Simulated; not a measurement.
# C₂H₄NOSn radical: a spread of methods and bases

Aim: run C₂H₄NOSn radical under a spread of inputs, and see what each costs and gives.

Method: the settings change from run to run; program: unnamed code, Gaussian basis.

## (1) The geometry

The geometry comes from an earlier relaxation with PBE0-D4 in a triple-zeta def2 set; it is a stationary point, not always the lowest conformer. Sn takes a core potential in def2 sets; no spin-orbit term is included.

SMILES `C[O][SnH][C]#N`, 9 atoms, charge 0, spin multiplicity 2.

Atoms are counted from 1 here; the program's logs count them from 0.

Bond lengths: C1–O2 1.406 Å, C1–H6 1.098 Å, C1–H7 1.096 Å, C1–H8 1.094 Å, O2–Sn3 1.962 Å, Sn3–C4 2.123 Å, Sn3–H9 1.732 Å, C4–N5 1.154 Å. Angles: O2–C1–H6 113.0°, O2–C1–H7 111.7°, O2–C1–H8 107.7°, H6–C1–H7 108.5°, H6–C1–H8 107.8°, H7–C1–H8 107.9°, C1–O2–Sn3 121.8°, O2–Sn3–C4 99.9°, O2–Sn3–H9 107.9°, C4–Sn3–H9 107.5°, Sn3–C4–N5 174.0°.

## (2) B3LYP5/def2-SVPD

Options: relativity set to scalar.

in.yaml reads:

```yaml
crystal:
  periodic: [false, false, false]
  atoms:
    - {symbol: C, position_ang: [0.463138, -1.652458, -0.351009]}
    - {symbol: O, position_ang: [0.289794, -0.279138, -0.600033]}
    - {symbol: Sn, position_ang: [0.201945, 1.033873, 0.855439]}
    - {symbol: C, position_ang: [-0.513093, 2.720633, -0.216767]}
    - {symbol: N, position_ang: [-0.823638, 3.702837, -0.736068]}
    - {symbol: H, position_ang: [-0.127756, -2.012105, 0.502050]}
    - {symbol: H, position_ang: [1.515634, -1.902634, -0.174194]}
    - {symbol: H, position_ang: [0.133109, -2.196720, -1.240227]}
    - {symbol: H, position_ang: [-1.050733, 0.539511, 1.943909]}
basis:
  gaussian: {orbitals: def2-SVPD}
magnetization: {spin_polarized: true, initial_magnetization: 1}
hamiltonian: {xc: {name: B3LYP5}, pseudopotentials: {relativity: scalar}}
output: {forces: true}
```

Run with:

```console
> dft run in.yaml --threads 2 --pin off --events-out ev --progress --plain --max-ram 32768MiB --backend cpu
```

Standard output, cut to the lines that bear on the results:

```text
Functional definition: B3LYP5
  name "B3LYP5"
  cite "Stephens, Devlin, Chabalowski & Frisch, J. Phys. Chem. 98, 11623 (1994) doi:10.1021/j100096a001"
  cite "Becke, Phys. Rev. A 38, 3098 (1988) doi:10.1103/PhysRevA.38.3098"
  cite "Lee, Yang & Parr, Phys. Rev. B 37, 785 (1988) doi:10.1103/PhysRevB.37.785"
  cite "Vosko, Wilk & Nusair, Can. J. Phys. 58, 1200 (1980) doi:10.1139/p80-159"
[...]
1567 factors; integrals over basis functions are off by at most 9.4e-4 eV
[...]
mean field -11501.30261614 eV, -422.6650752801 hartree, gradient 5.5e-5 eV, S^2 0.753781; 0 other end points of the search recorded, 0 dependent functions left out
[...]
reference -11501.30288516 eV, -422.6650851664 hartree; 27, 26 occupied and 120, 121 virtual orbitals, 1567 factors
Total energy: -11501.30288516 eV, -422.6650851664 hartree
Relativity: scalar
Atom 0 at     0.463138    -1.652458    -0.351009 Å, force    -0.005782    -0.093675    -0.082656 eV/Å
Atom 1 at     0.289794    -0.279138    -0.600033 Å, force     0.004804    -0.415596    -0.673698 eV/Å
Atom 2 at     0.201945     1.033873     0.855439 Å, force     0.294393     0.509423     0.847808 eV/Å
Atom 3 at    -0.513093     2.720633    -0.216767 Å, force     0.115654    -0.584498     0.248235 eV/Å
Atom 4 at    -0.823638     3.702837    -0.736068 Å, force    -0.279861     0.923022    -0.472202 eV/Å
Atom 5 at    -0.127756    -2.012105     0.502050 Å, force    -0.133655    -0.070834     0.193808 eV/Å
Atom 6 at     1.515634    -1.902634    -0.174194 Å, force     0.250885    -0.056904     0.032159 eV/Å
Atom 7 at     0.133109    -2.196720    -1.240227 Å, force    -0.072004    -0.149150    -0.211269 eV/Å
Atom 8 at    -1.050733     0.539511     1.943909 Å, force    -0.174434    -0.061788     0.117815 eV/Å
Dipole moment:     0.330812    -0.815444     0.639287 e Å
```

Run time: 8 s. Hardware: 2 threads of AMD EPYC 7R13, shared host.

Largest force 1.074 eV/Å, dipole 5.22 D, ⟨S²⟩ 0.754.

## (3) SPW92/def2-mTZVPP


Changes to in.yaml since step 2:

```diff
@@ -13,5 +13,6 @@
 basis:
-  gaussian: {orbitals: def2-SVPD}
+  gaussian: {orbitals: def2-mTZVPP}
 magnetization: {spin_polarized: true, initial_magnetization: 1}
-hamiltonian: {xc: {name: B3LYP5}, pseudopotentials: {relativity: scalar}}
+hamiltonian: {xc: {name: SPW92}}
+accuracy: high
 output: {forces: true}
```

Launched as before.

Standard output, cut to the lines that bear on the results:

```text
Functional definition: SPW92
  name "SPW92"
  cite "Dirac, Proc. Camb. Phil. Soc. 26, 376 (1930) doi:10.1017/S0305004100016108"
  cite "Slater, Phys. Rev. 81, 385 (1951) doi:10.1103/PhysRev.81.385"
  cite "Perdew & Wang, Phys. Rev. B 45, 13244 (1992) doi:10.1103/PhysRevB.45.13244"
[...]
3006 factors; integrals over basis functions are off by at most 2.1e-8 eV
[...]
mean field -11452.09644243 eV, -420.8567817495 hartree, gradient 4.0e-8 eV, S^2 0.751131; 1 other end points of the search recorded, 0 dependent functions left out
[...]
reference -11452.09644687 eV, -420.8567819128 hartree; 27, 26 occupied and 115, 116 virtual orbitals, 3006 factors
Total energy: -11452.09644687 eV, -420.8567819128 hartree
Atom 0 at     0.463138    -1.652458    -0.351009 Å, force    -0.100163     0.452903     0.067661 eV/Å
Atom 1 at     0.289794    -0.279138    -0.600033 Å, force    -0.000743    -0.368495    -0.393878 eV/Å
Atom 2 at     0.201945     1.033873     0.855439 Å, force     0.208642     0.385762     0.312233 eV/Å
Atom 3 at    -0.513093     2.720633    -0.216767 Å, force     0.188753    -0.863534     0.394267 eV/Å
Atom 4 at    -0.823638     3.702837    -0.736068 Å, force    -0.218131     0.763975    -0.389315 eV/Å
Atom 5 at    -0.127756    -2.012105     0.502050 Å, force    -0.187875    -0.102154     0.272576 eV/Å
Atom 6 at     1.515634    -1.902634    -0.174194 Å, force     0.344825    -0.062462     0.025100 eV/Å
Atom 7 at     0.133109    -2.196720    -1.240227 Å, force    -0.095156    -0.157885    -0.321161 eV/Å
Atom 8 at    -1.050733     0.539511     1.943909 Å, force    -0.140153    -0.048109     0.032517 eV/Å
Dipole moment:     0.289083    -0.895561     0.592502 e Å
```

Run time: 11 s. Hardware: 2 threads of AMD EPYC 7R13, shared host.

Largest force 0.968 eV/Å, dipole 5.34 D, ⟨S²⟩ 0.751.

## (4) revPBE0/def2-TZVPD

Set apart from the defaults: D3(BJ) dispersion.

Changes to in.yaml since step 3:

```diff
@@ -13,6 +13,5 @@
 basis:
-  gaussian: {orbitals: def2-mTZVPP}
+  gaussian: {orbitals: def2-TZVPD}
 magnetization: {spin_polarized: true, initial_magnetization: 1}
-hamiltonian: {xc: {name: SPW92}}
-accuracy: high
+hamiltonian: {xc: {name: revPBE0}, dispersion: d3bj}
 output: {forces: true}
```

The command is unchanged.

Standard output, cut to the lines that bear on the results:

```text
Functional definition: revPBE0
  name "revPBE0"
  cite "Zhang & Yang, Phys. Rev. Lett. 80, 890 (1998) doi:10.1103/PhysRevLett.80.890"
  cite "Adamo & Barone, J. Chem. Phys. 110, 6158 (1999) doi:10.1063/1.478522"
  cite "Perdew, Burke & Ernzerhof, Phys. Rev. Lett. 77, 3865 (1996) doi:10.1103/PhysRevLett.77.3865"
[...]
1403 factors; their error is unknown
[...]
mean field -11506.76728958 eV, -422.8658983252 hartree, gradient 8.9e-5 eV, S^2 0.754447; 0 other end points of the search recorded, 0 dependent functions left out
[...]
reference -11506.76734589 eV, -422.8659003945 hartree; 27, 26 occupied and 216, 217 virtual orbitals, 1403 factors
Total energy: -11507.15401413 eV, -422.8801101901 hartree
Atom 0 at     0.463138    -1.652458    -0.351009 Å, force     0.018907    -0.140659     0.009904 eV/Å
Atom 1 at     0.289794    -0.279138    -0.600033 Å, force    -0.013099     0.060577    -0.115311 eV/Å
Atom 2 at     0.201945     1.033873     0.855439 Å, force     0.035006     0.023516     0.118313 eV/Å
Atom 3 at    -0.513093     2.720633    -0.216767 Å, force     0.042248    -0.138928     0.070376 eV/Å
Atom 4 at    -0.823638     3.702837    -0.736068 Å, force    -0.069145     0.213256    -0.111970 eV/Å
Atom 5 at    -0.127756    -2.012105     0.502050 Å, force    -0.009073    -0.000459     0.011839 eV/Å
Atom 6 at     1.515634    -1.902634    -0.174194 Å, force     0.017015    -0.000022     0.008671 eV/Å
Atom 7 at     0.133109    -2.196720    -1.240227 Å, force    -0.006253    -0.010363    -0.009636 eV/Å
Atom 8 at    -1.050733     0.539511     1.943909 Å, force    -0.015607    -0.006918     0.017814 eV/Å
Dipole moment:     0.329760    -0.787945     0.637070 e Å
```

It took 12 s on 2 threads of AMD EPYC 7R13, shared host; peak memory 0.85 GiB.

Largest force 0.251 eV/Å, dipole 5.12 D, ⟨S²⟩ 0.754.

## (5) r2SCAN/def2-TZVP

Changes to in.yaml since step 4:

```diff
@@ -13,5 +13,4 @@
 basis:
-  gaussian: {orbitals: def2-TZVPD}
+  gaussian: {orbitals: def2-TZVP}
 magnetization: {spin_polarized: true, initial_magnetization: 1}
-hamiltonian: {xc: {name: revPBE0}, dispersion: d3bj}
-output: {forces: true}
+hamiltonian: {xc: {name: r2SCAN}}
```

The command is unchanged.

Standard output:

```text
Functional definition: r2SCAN
  name "r2SCAN"
  cite "Furness, Kaplan, Ning, Perdew & Sun, J. Phys. Chem. Lett. 11, 8208 (2020) doi:10.1021/acs.jpclett.0c02405"
  cite "Furness, Kaplan, Ning, Perdew & Sun, J. Phys. Chem. Lett. 11, 9248 (2020) doi:10.1021/acs.jpclett.0c03077"
  parent r2scan
  parameter k0 = 0.174
  parameter k1 = 0.065
  parameter a1 = 4.9479
  exchange = r2scan_x(k0 = k0, k1 = k1, a1 = a1)
  correlation = r2scan_c
1230 factors; their error is unknown
mean field evaluation 1: about -11493.7635 eV, gradient 5.6e1 eV
mean field evaluation 2: about -11383.4827 eV, gradient 1.5e2 eV
mean field evaluation 4: about -11506.4592 eV, gradient 1.7e1 eV
mean field evaluation 8: about -11507.4971 eV, gradient 2.3e-1 eV
mean field evaluation 16: about -11507.4814 eV, gradient 3.8e-3 eV
mean field -11507.48136299 eV, -422.8921400390 hartree, gradient 5.3e-5 eV, S^2 0.755157; 0 other end points of the search recorded, 0 dependent functions left out
reference -11507.48138096 eV, -422.8921406992 hartree; 27, 26 occupied and 171, 172 virtual orbitals, 1230 factors
Total energy: -11507.48138096 eV, -422.8921406992 hartree
```

Run time: 9 s. Hardware: 2 threads of AMD EPYC 7R13, shared host.

⟨S²⟩ 0.755.

## (6) CAM-B3LYP/STO-3G

Set apart from the defaults: a grid of angular degree 11.

Changes to in.yaml since step 5:

```diff
@@ -13,4 +13,5 @@
 basis:
-  gaussian: {orbitals: def2-TZVP}
+  gaussian: {orbitals: STO-3G, final_grid: {core_spheres: 5, valence_spheres: 4, degree: 11}}
 magnetization: {spin_polarized: true, initial_magnetization: 1}
-hamiltonian: {xc: {name: r2SCAN}}
+hamiltonian: {xc: {name: CAM-B3LYP}}
+output: {forces: true}
```

The command is unchanged.

Standard output:

```text
Functional definition: CAM-B3LYP
  name "CAM-B3LYP"
  cite "Yanai, Tew & Handy, Chem. Phys. Lett. 393, 51 (2004) doi:10.1016/j.cplett.2004.06.011"
  cite "Iikura, Tsuneda, Yanai & Hirao, J. Chem. Phys. 115, 3540 (2001) doi:10.1063/1.1383587"
  cite "Becke, Phys. Rev. A 38, 3098 (1988) doi:10.1103/PhysRevA.38.3098"
  cite "Lee, Yang & Parr, Phys. Rev. B 37, 785 (1988) doi:10.1103/PhysRevB.37.785"
  cite "Vosko, Wilk & Nusair, Can. J. Phys. 58, 1200 (1980) doi:10.1139/p80-159"
  parameter alpha = 0.19
  parameter beta = 0.46
  parameter omega = 0.33/bohr
  parameter ac = 0.81
  # Exact exchange under (alpha + beta erf(omega r))/r, Becke's under what is left of 1/r.
  exchange = (1 - alpha - beta)*b88_x + beta*b88_x_sr(omega) + alpha*exact_x + beta*exact_x_lr(omega)
  correlation = (1 - ac)*vwn5_c + ac*lyp_c
701 factors; integrals over basis functions are off by at most 2.9e-5 eV
179 factors; integrals over basis functions are off by at most 2.2e-6 eV
mean field evaluation 1: about -167924.3843 eV, gradient 2.4e1 eV
mean field evaluation 2: about -167919.4118 eV, gradient 4.2e1 eV
mean field evaluation 4: about -167928.0852 eV, gradient 1.3e0 eV
mean field evaluation 8: about -167928.0373 eV, gradient 6.7e-2 eV
mean field evaluation 16: about -167928.0374 eV, gradient 1.2e-4 eV
mean field -167928.03743564 eV, -6171.2415500477 hartree, gradient 4.6e-5 eV, S^2 0.754329; 0 other end points of the search recorded, 0 dependent functions left out
the calculation of the forces begins
reference -167928.03758557 eV, -6171.2415555577 hartree; 41, 40 occupied and 10, 11 virtual orbitals, 701 factors
Total energy: -167928.03758557 eV, -6171.2415555577 hartree
Atom 0 at     0.463138    -1.652458    -0.351009 Å, force    -0.060404    -0.502324     0.626686 eV/Å
Atom 1 at     0.289794    -0.279138    -0.600033 Å, force    -0.445843     2.629257    -0.179742 eV/Å
Atom 2 at     0.201945     1.033873     0.855439 Å, force    -1.160861    -0.076946    -0.057216 eV/Å
Atom 3 at    -0.513093     2.720633    -0.216767 Å, force     1.874960    -5.445549     2.907791 eV/Å
Atom 4 at    -0.823638     3.702837    -0.736068 Å, force    -1.459540     4.242546    -2.290909 eV/Å
Atom 5 at    -0.127756    -2.012105     0.502050 Å, force    -0.172304    -0.465985     0.369621 eV/Å
Atom 6 at     1.515634    -1.902634    -0.174194 Å, force     0.535150    -0.373090     0.128997 eV/Å
Atom 7 at     0.133109    -2.196720    -1.240227 Å, force    -0.089213    -0.458689    -0.469365 eV/Å
Atom 8 at    -1.050733     0.539511     1.943909 Å, force     0.978054     0.450780    -1.035862 eV/Å
Dipole moment:     0.330731    -0.786603     0.538943 e Å
```

It took 2.6 s on 2 threads of AMD EPYC 7R13, shared host.

Largest force 6.452 eV/Å, dipole 4.85 D, ⟨S²⟩ 0.754.

[end of part 1 of 2]
